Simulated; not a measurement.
# HgSb: a trial structure relaxed

Aim: relax a trial structure of HgSb and see where it ends.

Program: an electronic-structure code. Level of theory: DFT PBE, scalar-relativistic, plane waves, PAW. These are calculated values, not measurements.

### Step 1. The system as given

It takes space group P4/nmm (No. 129, tetragonal). The conventional cell has a = 4.267 Å, b = 4.267 Å, c = 18.000 Å, α = 90.00°, β = 90.00°, γ = 90.00°. Around Hg (site symmetry -4m2) lie 4 Sb at 2.78 Å and 4 Hg at 3.02 Å. Sb (site symmetry 4mm) is surrounded by 4 Hg at 2.78 Å.

As a file:

```cif
data_structure
_symmetry_space_group_name_H-M 'P4/nmm:1'
_symmetry_Int_Tables_number 129
_cell_length_a 4.2675
_cell_length_b 4.2675
_cell_length_c 18.0000
_cell_angle_alpha 90.000
_cell_angle_beta 90.000
_cell_angle_gamma 90.000
_cell_volume 327.80
loop_
_atom_site_label
_atom_site_type_symbol
_atom_site_symmetry_multiplicity
_atom_site_Wyckoff_symbol
_atom_site_fract_x
_atom_site_fract_y
_atom_site_fract_z
_atom_site_occupancy
Hg1 Hg 2 b 0.00000 0.00000 0.50000 1
Sb1 Sb 2 c 0.00000 0.50000 0.40121 1
```

Recipe of the guess: species swapped into a sheet modelled on a layer of AgTe, with Hg on the Ag sites and Sb on the Te sites. Its size is a rough estimate.

It is a sheet, periodic along a and b, with vacuum along c; volumes and pressures of the box carry no meaning, and space groups named for it are those of the box.

### Step 2. Probe: one point on a coarse mesh

File input.yaml:

```yaml
crystal:
  lattice:
    - [4.26747147, 0.0, 0.0]
    - [0.0, 4.26747147, 0.0]
    - [0.0, 0.0, 18.0]
  atoms:
    - { symbol: Hg, position: [0.0, 0.0, 0.5] }
    - { symbol: Hg, position: [0.5, 0.5, 0.5] }
    - { symbol: Sb, position: [0.0, 0.5, 0.40121355] }
    - { symbol: Sb, position: [0.5, 0.0, 0.59878645] }
  periodic: [true, true, false]
basis:
  ecutwfc: 420
kpoints:
  mp_grid: { grid: [4, 4, 1] }
hamiltonian:
  xc: pbe
scf:
  occupations: { method: gaussian, width: 0.1 }
  lower_state_search: "off"
output:
  forces: true
  stress: true
  eigenvalues: true
```

On the command line:

```sh
$ dft run input.yaml --threads 1 --pin off --max-ram 2048MiB --backend cpu --events-out ev --progress --plain --runs-dir out
```

The log of the run (excerpt; [...] marks lines left out):

```text
Warning: crystal.periodic: the lattice vector that does not repeat stood 0.000° off the slab's normal, 18.000 Å along it as the deck builds it. The run solves the slab on a vector along the normal, 30.913 Å long, with every atom where it was (on the deck's vector they left 14.44 Å outside [...]
Warning: RAYON_NUM_THREADS=1 ignored (pool sized by the plan → 1); use --threads N
[...]
Pseudopotentials: kind: paw
Pseudopotential: Hg, paw, valence charge 20, recommended cutoff 420 eV (normal), Hg.paw
Pseudopotential: Sb, paw, valence charge 15, recommended cutoff 420 eV (normal), Sb.paw
Functional definition: PBE
[...]
Crystal: 4 atoms, lattice volume = 562.959 Å³
Basis set: ecut = 420 eV, 10927 PW (Γ), exchange–correlation on 60×60×432 points (8 copies of the dense FFT grid, shifted against one another)
[...]
SCF iter   8: F=-40593.610943 eV  HF=-40593.610943 eV  |F-HF|=5.77e-8  |Δ(HF+E_count)|=   2.35e-7  Δρ=2.55e-6  dr2=7.33e-8  ethr=1.43e-10  ⟨swp⟩=28.3  Hψ=1995  notcnv=0
[...]
SCF converged after 8 iterations
Free energy (F): -40593.610943 eV
[...]
E sigma→0 (E₀):  -40593.591726 eV
Entropy (-TS):   -0.038435 eV (-9.609 meV/atom)
Fermi energy:    -4.938860 eV
[...]
--- Forces (eV/Å), atoms counted from 1 ---
  atom   1  Hg     0.00000000     0.00000000     0.00000000
  atom   2  Hg     0.00000000     0.00000000     0.00000000
  atom   3  Sb     0.00000000     0.00000000    -2.20755099
  atom   4  Sb     0.00000000     0.00000000     2.20755099
[...]
--- 2D stress c σ (N/m, compression-positive) ---
        5.465138       0.000000       0.000000
        0.000000       5.465138       0.000000
        0.000000       0.000000       0.000000
  P = ½ c Tr σ = 5.4651 N/m
--- Band table (eV; the first three rows and the last of 6) ---
[...]
  ° read free of the cell's end (the report's vacuum.weakly_bound_levels)
```

Run time: 10 s. Hardware: 1 thread of Intel Xeon at 2.60GHz (Ice Lake), shared host; peak memory 0.72 GiB.

Read-out: largest force 2.21 eV/Å, gap on this mesh none (metal). A cheap, loose relaxation comes first.

[end of part 1 of 4]
